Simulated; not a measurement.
# K2H4Pt: structure types compared, part 2 of 4

Which of 2 starting structures gives the lowest energy for K2H4Pt? Each is relaxed alike.

DFT PBEsol, scalar-relativistic, plane waves, PAW.

### 3 Coarse relaxation (candidate A)

input.yaml reads:

```yaml
crystal:
  lattice:
    - [5.582, 0.0, 0.0]
    - [0.0, 5.582, 0.0]
    - [0.0, 0.0, 8.085]
  atoms:
    - { symbol: K, position: [0.0, 0.5, 0.25] }
    - { symbol: K, position: [0.0, 0.5, 0.75] }
    - { symbol: K, position: [0.5, 0.0, 0.25] }
    - { symbol: K, position: [0.5, 0.0, 0.75] }
    - { symbol: H, position: [0.201, 0.201, 0.0] }
    - { symbol: H, position: [0.299, 0.701, 0.5] }
    - { symbol: H, position: [0.799, 0.799, 0.0] }
    - { symbol: H, position: [0.701, 0.299, 0.5] }
    - { symbol: H, position: [0.0, 0.0, 0.195] }
    - { symbol: H, position: [0.5, 0.5, 0.695] }
    - { symbol: H, position: [0.5, 0.5, 0.305] }
    - { symbol: H, position: [0.0, 0.0, 0.805] }
    - { symbol: Pt, position: [0.0, 0.0, 0.0] }
    - { symbol: Pt, position: [0.5, 0.5, 0.5] }
basis:
  ecutwfc: 420
kpoints:
  mp_grid: { grid: [4, 4, 2] }
hamiltonian:
  xc: pbesol
scf:
  occupations: { method: gaussian, width: 0.1 }
  lower_state_search: "off"
output:
  forces: true
  stress: true
  eigenvalues: true
relax:
  adjacent_minimum: "off"
  f_tol: 0.04
  max_steps: 70
  cell: { stress_tol: 0.4 }
```

The run is started by

```bash
$ dft run input.yaml --threads 1 --pin off --max-ram 2560MiB --backend cpu --events-out ev --progress --plain --runs-dir out
```

Log:

```text
Warning: RAYON_NUM_THREADS=1 ignored (pool sized by the plan → 1); use --threads N
Engine: dft, aarch64-unknown-linux-gnu
Pseudopotentials: kind: paw
Pseudopotential: K, paw, valence charge 9, recommended cutoff 420 eV (normal), K.paw
Pseudopotential: H, paw, valence charge 1, recommended cutoff 420 eV (normal), H.paw
Pseudopotential: Pt, paw, valence charge 18, recommended cutoff 420 eV (normal), Pt.paw
Functional definition: PBEsol
  exchange = pbesol_x
  correlation = pbesol_c
Crystal: 14 atoms, lattice volume = 251.918 Å³
Basis set: ecut = 420 eV, 4943 PW (Γ), exchange–correlation on 80×80×120 points (8 copies of the dense FFT grid, shifted against one another)
Bands: 54, of which v1, the nominal top of the filled ones, is band 40 counted from 1 (39 counted from 0)
Symmetry: 16 space group operations
Space group: P42/mnm (ITA 136), of the structure as read, at distance tolerance 6.3e-5 Å
k-points: 12 of 32
Non-local potential: K, projectors of the file, l = 0: 3, l = 1: 2, l = 2: 2
Non-local potential: H, projectors of the file, l = 0: 2, l = 1: 1
Non-local potential: Pt, projectors of the file, l = 0: 3, l = 1: 2, l = 2: 2, l = 3: 1
PAW form: soft (Blöchl's): semilocal exchange-correlation on the pseudo side does not see the compensation charge
PAW frozen core: K, regenerated for the run's functional, and the local potential with it (the file was generated under x = pbe(κ = 0.804, μ = 0.2195149727645171), c = pbe(β = 0.06672455060314922))
PAW frozen core: Pt, regenerated for the run's functional, and the local potential with it (the file was generated under x = pbe(κ = 0.804, μ = 0.2195149727645171), c = pbe(β = 0.06672455060314922))
PAW one-centre angular grid: K, 110 points (default); XC on 64 Gauss nodes
PAW one-centre angular grid: H, 110 points (default); XC on 64 Gauss nodes
PAW one-centre angular grid: Pt, 590 points (default); XC on 64 Gauss nodes
Initial density: superposition of atomic densities (neutral atoms: chi_scale 0, normalization atom), corrected by the library's trained network
Initial wavefunctions: pseudopotential atomic-orbital guess
Functional: x = pbesol(κ = 0.804, μ = 0.12345679012345678), c = pbesol(β = 0.046)
SCF iter   1: F=—  HF=-30962.207259 eV  |F-HF|=—  |Δ(HF+E_count)|=         —  Δρ=5.05e-3  dr2=3.98e-2  ethr=1.77e-3  ⟨swp⟩=9.2  Hψ=3088  notcnv=0  defer=23
preconditioner: auto → Resta (q_TF=auto, 2.254 Å⁻¹)  ε∞=3.0  [insulator: Δε(μ)=3.353 eV  Ē_g=12.518 eV  σ=0.100 eV  W_gap=1.00  n_scr=48 (ndim 8)  ℏωp=17.5 eV  f_vac=0.170  D(μ)=0.00/eV (n_scr^D=0)  ε∞_Penn≈3.0]
SCF iter   2: F=—  HF=-30962.198937 eV  |F-HF|=—  |Δ(HF+E_count)|=   8.32e-3  Δρ=2.31e-3  dr2=9.48e-3  ethr=4.98e-5  ⟨swp⟩=2.0  Hψ=837  notcnv=0  defer=24
SCF iter   3: F=—  HF=-30962.197182 eV  |F-HF|=—  |Δ(HF+E_count)|=   1.75e-3  Δρ=7.14e-4  dr2=1.75e-3  ethr=1.19e-5  ⟨swp⟩=2.0  Hψ=733  notcnv=0  defer=24
SCF iter   4: F=—  HF=-30962.196907 eV  |F-HF|=—  |Δ(HF+E_count)|=   2.75e-4  Δρ=1.72e-4  dr2=5.68e-5  ethr=2.19e-6  ⟨swp⟩=2.0  Hψ=733  notcnv=0  defer=24
SCF iter   5: F=—  HF=-30962.196831 eV  |F-HF|=—  |Δ(HF+E_count)|=   7.58e-5  Δρ=3.39e-5  dr2=3.98e-6  ethr=7.11e-8  ⟨swp⟩=2.0  Hψ=851  notcnv=0  defer=24
SCF iter   6: F=—  HF=-30962.196838 eV  |F-HF|=—  |Δ(HF+E_count)|=   7.10e-6  Δρ=8.89e-6  dr2=2.33e-7  ethr=4.98e-9  ⟨swp⟩=2.0  Hψ=852  notcnv=0  defer=24
SCF iter   7: F=-30962.196839 eV  HF=-30962.196839 eV  |F-HF|=4.31e-8  |Δ(HF+E_count)|=   8.60e-7  Δρ=2.51e-6  dr2=1.88e-8  ethr=1.25e-10  ⟨swp⟩=12.9  Hψ=3185  notcnv=0
SCF 1 converged in 7 iterations: F = -30962.196839 eV  dr2 = 1.88e-8
relax step   1: F+E_penalty+E_count = -30962.19683919 eV  Δ(F+E_penalty+E_count) = +0.000e0 eV  max|allowed force component| = 1.401e0 eV/Å  Δτ_max = 0.0000 Å  P = +3.065 GPa  Ω = 251.918 Å³  (7 SCF iters, dr2 threshold 1.00e-7 eV, accepted)
Crystal: 14 atoms, lattice volume = 247.623 Å³
Basis set: ecut = 420 eV, 4871 PW (Γ), exchange–correlation on 80×80×120 points (8 copies of the dense FFT grid, shifted against one another)
Initial density: handed on by an earlier stage of this run
Initial wavefunctions: those handed on with the density
iter 1 solved again at ethr=3.00e-4 eV; its pass at ethr=3.10e-3 eV (dr2=2.40e-1 eV) is discarded
SCF iter   1: F=—  HF=-30962.597457 eV  |F-HF|=—  |Δ(HF+E_count)|=         —  Δρ=8.47e-3  dr2=2.30e-1  ethr=3.00e-4  ⟨swp⟩=1.3  Hψ=2836  notcnv=0
preconditioner: auto → Resta (q_TF=auto, 2.260 Å⁻¹)  ε∞=3.1  [insulator: Δε(μ)=3.188 eV  Ē_g=12.324 eV  σ=0.100 eV  W_gap=1.00  n_scr=44 (ndim 8)  ℏωp=17.7 eV  f_vac=0.142  D(μ)=0.00/eV (n_scr^D=0)  ε∞_Penn≈3.1]
SCF iter   2: F=—  HF=-30962.550547 eV  |F-HF|=—  |Δ(HF+E_count)|=   4.69e-2  Δρ=4.16e-3  dr2=2.59e-2  ethr=2.88e-4  ⟨swp⟩=2.0  Hψ=955  notcnv=0
SCF iter   3: F=—  HF=-30962.544273 eV  |F-HF|=—  |Δ(HF+E_count)|=   6.27e-3  Δρ=1.76e-3  dr2=5.93e-3  ethr=3.23e-5  ⟨swp⟩=2.0  Hψ=931  notcnv=0
SCF iter   4: F=—  HF=-30962.542885 eV  |F-HF|=—  |Δ(HF+E_count)|=   1.39e-3  Δρ=1.94e-4  dr2=3.54e-5  ethr=7.41e-6  ⟨swp⟩=2.0  Hψ=718  notcnv=0
SCF iter   5: F=—  HF=-30962.542719 eV  |F-HF|=—  |Δ(HF+E_count)|=   1.66e-4  Δρ=2.50e-5  dr2=3.11e-6  ethr=4.42e-8  ⟨swp⟩=2.0  Hψ=751  notcnv=0
SCF iter   6: F=-30962.542721 eV  HF=-30962.542721 eV  |F-HF|=4.30e-7  |Δ(HF+E_count)|=   1.62e-6  Δρ=6.28e-6  dr2=2.08e-7  ethr=1.75e-9  ⟨swp⟩=9.3  Hψ=3005  notcnv=0
SCF 2 converged in 6 iterations: F = -30962.542721 eV  dr2 = 2.08e-7
relax step   2: F+E_penalty+E_count = -30962.54272105 eV  Δ(F+E_penalty+E_count) = -3.459e-1 eV  max|allowed force component| = 1.391e-1 eV/Å  Δτ_max = 0.0909 Å  P = -0.346 GPa  Ω = 247.623 Å³  energy of the carried Pulay correction = +1.906e-3 eV  (6 SCF iters, dr2 threshold 1.40e-6 eV, accepted)
Crystal: 14 atoms, lattice volume = 247.822 Å³
iter 1 solved again at ethr=1.61e-6 eV; its pass at ethr=3.10e-3 eV (dr2=1.29e-3 eV) is discarded
SCF iter   1: F=—  HF=-30962.548160 eV  |F-HF|=—  |Δ(HF+E_count)|=         —  Δρ=6.80e-4  dr2=1.32e-3  ethr=1.61e-6  ⟨swp⟩=2.2  Hψ=2465  notcnv=0
preconditioner: auto → Resta (q_TF=auto, 2.260 Å⁻¹)  ε∞=3.0  [insulator: Δε(μ)=3.351 eV  Ē_g=12.420 eV  σ=0.100 eV  W_gap=1.00  n_scr=44 (ndim 8)  ℏωp=17.7 eV  f_vac=0.145  D(μ)=0.00/eV (n_scr^D=0)  ε∞_Penn≈3.0]
SCF iter   2: F=—  HF=-30962.547878 eV  |F-HF|=—  |Δ(HF+E_count)|=   2.82e-4  Δρ=3.40e-4  dr2=1.74e-4  ethr=1.61e-6  ⟨swp⟩=2.0  Hψ=835  notcnv=0
SCF iter   3: F=—  HF=-30962.547654 eV  |F-HF|=—  |Δ(HF+E_count)|=   2.24e-4  Δρ=1.41e-4  dr2=4.37e-5  ethr=2.17e-7  ⟨swp⟩=2.0  Hψ=1104  notcnv=0
SCF iter   4: F=-30962.547643 eV  HF=-30962.547643 eV  |F-HF|=7.94e-8  |Δ(HF+E_count)|=   1.08e-5  Δρ=1.44e-5  dr2=2.65e-7  ethr=1.51e-9  ⟨swp⟩=6.4  Hψ=2940  notcnv=0
SCF 3 converged in 4 iterations: F = -30962.547643 eV  dr2 = 2.65e-7
relax step   3: F+E_penalty+E_count = -30962.54764322 eV  Δ(F+E_penalty+E_count) = -4.922e-3 eV  max|allowed force component| = 2.263e-2 eV/Å  Δτ_max = 0.0093 Å  P = -0.047 GPa  Ω = 247.822 Å³  energy of the carried Pulay correction = +1.817e-3 eV  (4 SCF iters, dr2 threshold 1.21e-6 eV, accepted)
Basis set: ecut = 420 eV, 4871 PW (Γ), exchange–correlation on 80×80×108 points (8 copies of the dense FFT grid, shifted against one another)
Initial wavefunctions: pseudopotential atomic-orbital guess (no wavefunctions were taken with the density)
iter 1 solved again at ethr=9.45e-8 eV; its pass at ethr=3.10e-3 eV (dr2=7.56e-5 eV) is discarded
SCF iter   1: F=—  HF=-30962.545903 eV  |F-HF|=—  |Δ(HF+E_count)|=         —  Δρ=4.02e-5  dr2=7.36e-7  ethr=9.45e-8  ⟨swp⟩=3.8  Hψ=4926  notcnv=0
preconditioner: auto → Resta (q_TF=auto, 2.260 Å⁻¹)  ε∞=3.0  [insulator: Δε(μ)=3.342 eV  Ē_g=12.414 eV  σ=0.100 eV  W_gap=1.00  n_scr=44 (ndim 8)  ℏωp=17.7 eV  f_vac=0.145  D(μ)=0.00/eV (n_scr^D=0)  ε∞_Penn≈3.0]
SCF iter   2: F=—  HF=-30962.545921 eV  |F-HF|=—  |Δ(HF+E_count)|=   1.80e-5  Δρ=2.06e-5  dr2=2.15e-7  ethr=9.20e-10  ⟨swp⟩=2.7  Hψ=1128  notcnv=0
SCF iter   3: F=-30962.545922 eV  HF=-30962.545922 eV  |F-HF|=6.85e-9  |Δ(HF+E_count)|=   4.60e-7  Δρ=1.26e-6  dr2=7.46e-9  ethr=1.12e-11  ⟨swp⟩=8.1  Hψ=3166  notcnv=0
SCF 4 converged in 3 iterations: F = -30962.545922 eV  dr2 = 7.46e-9
relax step   4: F+E_penalty+E_count = -30962.54592184 eV  Δ(F+E_penalty+E_count) = +1.721e-3 eV  max|allowed force component| = 2.253e-2 eV/Å  Δτ_max = 0.0000 Å  P = -0.056 GPa  Ω = 247.822 Å³  stress off target by 9.74e-2 GPa  SCF on the basis re-selected at this cell (its energy is not comparable with the rows above)  (3 SCF iters)
basis re-selected at this cell: Δ(F+E_penalty+E_count) = +1.721e-3 eV, ΔP = -0.009 GPa vs the last step (what re-selecting the basis moved, of the pressure what is left beyond the Pulay correction that the steps carried, after the strain that the cell walked since its last selection, with what the two solves' SCF thresholds leave and, on support functions, any second-order correction that the steps lacked; it is no measure of the basis error at this ecutwfc). The dense FFT grid was sized anew with the basis: this SCF ran on 40×40×54 points, the steps before it on 40×40×60, so part of this shift can come from that change (see relax.cell in the input reference). This SCF's stress stands 9.74e-2 GPa from its target on what of the cell is left free (relax.cell.stress_tol is 4.00e-1 GPa) and its largest allowed force component is 2.25e-2 eV/Å (relax.f_tol is 4.00e-2 eV/Å): within both
SCF converged after 3 iterations
Free energy (F): -30962.545922 eV
Harris-Foulkes:  -30962.545922 eV  (|F-HF|=6.85e-9)
Internal energy: -30962.545922 eV  (E = F + TS)
E sigma→0 (E₀):  -30962.545922 eV
Fermi energy:    4.308444 eV
--- Per-component energies (eV) ---
  E_band       = -1330.446963
  E_kinetic    = 2401.552399
  E_local      = -9145.463230  (includes V_loc(G=0)·N_el)
  E_nonlocal   = 467.088226
  E_hartree    = 3502.408718
  E_xc         = -1126.687387
  E_vxc        = -1353.244264  (∫ρ·V_xc dr)
  E_paw        = -21683.244818  (= ΣΔE_a)
  E_vpaw       = -705.182765  (= ΣTr[D̂ρ^β])
  E_aug_tail   = -0.008943  (compensation charges beyond the density's cutoff)
  E_ewald      = -5379.196389
  E_core_change = 1.005503  (= ΣΔE_core)
  E_smearing   = -0.000000  (= −TS)
  E_closure    = 0.000000  (closes the sum)
  Σ components = -30962.545922   (vs F -30962.545922, Δ=0.00e0)
--- Forces (eV/Å), atoms counted from 1 ---
  atom   1  K      0.00000000    -0.00000000     0.00000000
  atom   2  K      0.00000000     0.00000000     0.00000000
  atom   3  K      0.00000000     0.00000000     0.00000000
  atom   4  K      0.00000000    -0.00000000    -0.00000000
  atom   5  H     -0.01535575    -0.01535575     0.00000000
  atom   6  H      0.01535575    -0.01535575     0.00000000
  atom   7  H      0.01535575     0.01535575     0.00000000
  atom   8  H     -0.01535575     0.01535575     0.00000000
  atom   9  H      0.00000000    -0.00000000    -0.02253309
  atom  10  H      0.00000000     0.00000000    -0.02253309
  atom  11  H      0.00000000     0.00000000     0.02253309
  atom  12  H      0.00000000     0.00000000     0.02253309
  atom  13  Pt     0.00000000     0.00000000     0.00000000
  atom  14  Pt     0.00000000     0.00000000     0.00000000
  max |Σ_I F_I| component: 3.47e-18 eV/Å
--- Stress (GPa, compression-positive) ---
       -0.034727      -0.000000       0.000000
       -0.000000      -0.034727       0.000000
        0.000000       0.000000      -0.097379
  P = ⅓ Tr σ = -0.0556 GPa (-0.556 kbar)
--- Band table (eV; the first three rows and the last of 12) ---
  k-point 0: bands = ["-93.3651", "-93.3651", "-47.7490", "-47.7490", "-47.7478", "-47.7478", "-47.1886", "-47.1886", "-25.5491", "-25.5370", "-25.5188", "-25.5081", "-9.2956", "-9.2306", "-9.2306", "-9.2032", "-9.2032", "-9.1979", "-9.0708", "-9.0307", "-9.0307", "-9.0268", "-9.0165", "-9.0165", "-2.3501", "-1.7902", "-1.4761", "-1.3641", "1.2746", "1.8848", "1.9151", "1.9151", "2.0173", "2.0173", "2.1630", "2.3118", "2.3205", "2.3205", "2.3392", "2.5800", "6.2281", "7.3728", "7.3728", "7.9526", "8.3744", "9.1606", "9.2557", "9.5656", "10.6780", "10.6780", "11.1796", "11.5078", "11.5078", "11.6030"]
  k-point 1: bands = ["-93.3651", "-93.3651", "-47.7490", "-47.7490", "-47.7478", "-47.7478", "-47.1886", "-47.1886", "-25.5430", "-25.5430", "-25.5134", "-25.5134", "-9.2213", "-9.2213", "-9.2126", "-9.2126", "-9.1856", "-9.1856", "-9.1134", "-9.1134", "-9.0239", "-9.0239", "-9.0232", "-9.0232", "-2.0766", "-2.0766", "-1.4199", "-1.4199", "1.4746", "1.4746", "1.9149", "1.9149", "2.0193", "2.0193", "2.2412", "2.2412", "2.3204", "2.3204", "2.5403", "2.5403", "7.2110", "7.2110", "7.3822", "7.3822", "9.3262", "9.3262", "9.4300", "9.4300", "10.0651", "10.0651", "11.1209", "11.1209", "11.2100", "11.2100"]
  k-point 2: bands = ["-93.3651", "-93.3651", "-47.7490", "-47.7490", "-47.7478", "-47.7478", "-47.1886", "-47.1886", "-25.5445", "-25.5327", "-25.5231", "-25.5123", "-9.2798", "-9.2154", "-9.2115", "-9.1990", "-9.1823", "-9.1762", "-9.0773", "-9.0650", "-9.0605", "-9.0509", "-9.0441", "-9.0335", "-2.1964", "-1.7943", "-1.4486", "-1.3671", "1.4383", "1.8341", "1.8529", "1.8900", "1.9290", "1.9334", "2.2474", "2.3040", "2.3130", "2.3196", "2.4779", "2.5948", "6.3322", "6.7248", "7.1890", "8.2032", "8.9994", "9.1619", "9.7452", "9.7610", "9.8213", "10.6657", "10.7528", "10.8081", "10.8391", "11.0515"]
  k-point 11: bands = ["-93.3651", "-93.3651", "-47.7490", "-47.7490", "-47.7478", "-47.7478", "-47.1886", "-47.1886", "-25.5278", "-25.5278", "-25.5277", "-25.5277", "-9.2939", "-9.2939", "-9.2644", "-9.2644", "-9.1467", "-9.1467", "-9.1382", "-9.1382", "-9.0035", "-9.0035", "-8.9988", "-8.9988", "-1.7773", "-1.7773", "-1.3716", "-1.3716", "1.6349", "1.6349", "1.8320", "1.8320", "2.0260", "2.0260", "2.3119", "2.3119", "2.3344", "2.3344", "2.6385", "2.6385", "5.9990", "5.9990", "7.1064", "7.1064", "8.5399", "8.5399", "9.4978", "9.4978", "9.6124", "9.6124", "10.8614", "10.8614", "11.0311", "11.0311"]
--- Relaxed structure (3 steps of the walk, 3 accepted, 1 SCFs on fresh bases) ---
  F+E_penalty+E_count = -30962.54592184 eV   max|allowed force component| = 2.253e-2 eV/Å   (the final SCF, on the basis selected at the relaxed cell)
  cell:  # Å, volume = 247.8223 Å³
    - [5.552254139114652, 6.383247581076223e-35, 0.0]
    - [6.383247581076223e-35, 5.552254139114652, 0.0]
    - [0.0, 0.0, 8.038994171117187]
  atoms:
    - { symbol: K, position: [-3.551668067721372e-19, 0.5, 0.25] }
    - { symbol: K, position: [-3.551668067721361e-19, 0.5, 0.7499999999999999] }
    - { symbol: K, position: [0.5, -2.6637510507910096e-19, 0.25] }
    - { symbol: K, position: [0.5, -2.6637510507910096e-19, 0.7499999999999999] }
    - { symbol: H, position: [0.21054286845052558, 0.21054286845052558, 1.2260612958578015e-19] }
    - { symbol: H, position: [0.2894571315494744, 0.7105428684505255, 0.5] }
    - { symbol: H, position: [0.7894571315494744, 0.7894571315494744, 1.2260612958578015e-19] }
    - { symbol: H, position: [0.7105428684505255, 0.2894571315494744, 0.5] }
    - { symbol: H, position: [-3.551668067721371e-19, -2.6637510507909985e-19, 0.20553462095308328] }
    - { symbol: H, position: [0.5, 0.5, 0.7055346209530832] }
    - { symbol: H, position: [0.5, 0.5, 0.2944653790469167] }
    - { symbol: H, position: [-3.551668067721371e-19, -2.6637510507909985e-19, 0.7944653790469166] }
    - { symbol: Pt, position: [-3.551668067721366e-19, -2.6637510507910096e-19, 1.2260612958578015e-19] }
    - { symbol: Pt, position: [0.5, 0.5, 0.5] }
```

Run time: 45 s. Hardware: 1 thread of Arm Neoverse V1, shared host; peak memory 0.51 GiB.

The steps of the relaxation:

```csv
step,E - E(step 1) (eV/cell),largest force component (eV/Å),pressure (GPa),volume (Å³)
1,0.0000,1.4007,3.07,251.92
2,-0.3459,0.1391,-0.35,247.62
3,-0.3508,0.0226,-0.05,247.82
4,-0.3491,0.0225,-0.06,247.82
```

Step 1 is the start. Step 4 repeats the geometry before it on a plane-wave basis chosen anew for that cell, so its energy need not be comparable with the rows above.

|  | before | after | change |
| --- | --- | --- | --- |
| a (Å) | 5.582 | 5.552 | -0.5 % |
| b (Å) | 5.582 | 5.552 | -0.5 % |
| c (Å) | 8.085 | 8.039 | -0.6 % |
| volume (Å³/atom) | 17.99 | 17.70 | -1.6 % |
| shortest distance (Å) | 1.577 | 1.652 | +4.8 % |
| space group (0.01 Å) | P4_2/mnm | P4_2/mnm | same |

The run keeps the 16 symmetry operations of the start, so it could not have lowered the symmetry.

(Part 2 of 4 ends here.)
